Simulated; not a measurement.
**CO2 (I-42d): phonon calculation by linear response from a Python script**

What are the phonon frequencies of CO2 (I-42d)? A script is to give a phonon calculation by linear response; the system is CO2 (I-42d).

Computed with an electronic-structure code, driven from Python. Level of theory: DFT LDA, plane waves, PAW.

## 1. The system

Symmetry: I-42d, No. 122, tetragonal system. Conventional cell: a = 3.949 Å, b = 3.949 Å, c = 6.028 Å, α = 90.00°, β = 90.00°, γ = 90.00°. C (site symmetry -4) is surrounded by 4 O at 1.40 Å. O (site symmetry 2) is surrounded by 2 C at 1.40 Å.

No structure file is read: the coordinates are typed or built in the script.

## 2. The code

The input, run_dfpt.py:

```python
"""Zone-centre and zone-boundary phonons of CO2 by linear response."""

from pathlib import Path

import dft as az
import numpy as np


def main() -> None:
    vectors = np.array([
        [-1.974727, 1.974727, 3.014058],
        [1.974727, -1.974727, 3.014058],
        [1.974727, 1.974727, -3.014058],
    ])
    xtal = (
        az.Lattice.of(vectors)
        .atom("C", (0.75, 0.25, 0.5))
        .atom("C", (0.0, 0.0, 0.0))
        .atom("O", (0.709798, 0.125, 0.084798))
        .atom("O", (0.040202, 0.625, 0.915202))
        .atom("O", (0.375, 0.290202, 0.415202))
        .atom("O", (0.875, 0.959798, 0.584798))
    )

    base = (
        xtal.calculation()
        .functional("lda")
        .pseudopotentials("paw")
        .occupations("Fixed")
        .kpoints(8, 8, 8)
        .phonons("dfpt", points=[(0, 0, 0), (0.5, 0.5, 0.5)])
    )
    outcome = base.run(threads=1, backend="cpu", runs_dir="runs")
    ph = outcome.phonons

    for q in ph.qpoints:
        print("q =", np.round(q.q_frac, 3), "1/cm:", " ".join(f"{w:.1f}" for w in q.omega_inv_cm))


if __name__ == "__main__":
    main()
```

## 3. What the engine is handed

The engine receives this input:

```yaml
crystal:
  lattice:
    - [-1.974727, 1.974727, 3.014058]
    - [1.974727, -1.974727, 3.014058]
    - [1.974727, 1.974727, -3.014058]
  atoms:
    - { symbol: C, position: [0.75, 0.25, 0.5] }
    - { symbol: C, position: [0.0, 0.0, 0.0] }
    - { symbol: O, position: [0.709798, 0.125, 0.084798] }
    - { symbol: O, position: [0.040202, 0.625, 0.915202] }
    - { symbol: O, position: [0.375, 0.290202, 0.415202] }
    - { symbol: O, position: [0.875, 0.959798, 0.584798] }
kpoints:
  mp_grid:
    grid: [8, 8, 8]
hamiltonian:
  xc: lda
  pseudopotentials:
    kind: paw
scf:
  occupations:
    method: fixed
phonons:
  method: dfpt
  qpoints:
    - [0.0, 0.0, 0.0]
    - [0.5, 0.5, 0.5]
```

## 4. Launch

Launch:

```
$ python run_dfpt.py
```

Standard output:

```text
DeckWarning: basis.ecutwfc = 420 eV, auto-derived from the records' recommended cutoffs: set by C (normal level)
q = [0. 0. 0.] 1/cm: -0.0 -0.0 0.0 348.5 348.5 532.2 620.0 678.4 758.5 778.2 778.2 819.6 845.3 845.3 1009.2 1009.2 1031.7 1059.3
q = [0.5 0.5 0.5] 1/cm: 209.4 209.4 476.0 476.0 505.0 505.0 568.6 568.6 611.3 611.3 777.7 777.7 832.7 832.7 1134.1 1134.1 1183.5 1183.5
```

(Warnings from the package without file and line.)

Run time: 2.9 min. Hardware: 1 thread of Arm Neoverse V2, shared host; peak memory 0.93 GiB.

Lines on the test bed's own set-up are left out of the output.

## 5. What the engine kept of the run

From the engine's report, whether the script printed it or not:

| item | value |
| --- | --- |
| SCF cycles in all | 8 |
| k-points solved | 59 |
| plane waves | 919 |
| bands | 22 |
| valence electrons | 32 |
| free energy (eV) | -2702.97821 |
| Fermi level (eV) | 4.673 |
| lowest empty less highest filled level on the mesh, by band count (eV) | 7.461 |

## 6. The modes

Frequencies in cm⁻¹ (negative: imaginary):

| q | frequencies |
| --- | --- |
| 0.000 0.000 0.000 | 0 0 0 348 348 532 620 678 759 778 778 820 845 845 1009 1009 1032 1059 |
| 0.500 0.500 0.500 | 209 209 476 476 505 505 569 569 611 611 778 778 833 833 1134 1134 1183 1183 |

## 7. Outcome

| quantity | value |
| --- | --- |
| free energy | -2702.9782 eV (-450.4964 eV/atom) |
| gap on the mesh | 7.46 eV |
| highest frequency | 1183 cm⁻¹ |
| imaginary modes at these points | none |

In words: The long-range field of a polar crystal is left out, so longitudinal optical modes near Γ lie too low. All modes computed here are real. The highest lies at 1183 cm⁻¹ (35.5 THz). On the mesh the gap is 7.46 eV; the true edges may lie between its points. Semilocal functionals usually give gaps below the measured ones. Reading the output:
- The cell isn't relaxed first, so the values belong to this volume.
- No non-analytic term is added, so at the zone centre the longitudinal optical modes of a polar crystal aren't split off.
- This cell is a computed structure, which may not be the phase found in nature.
- The structure is taken as given; imaginary modes can come from an unrelaxed or unstable start.
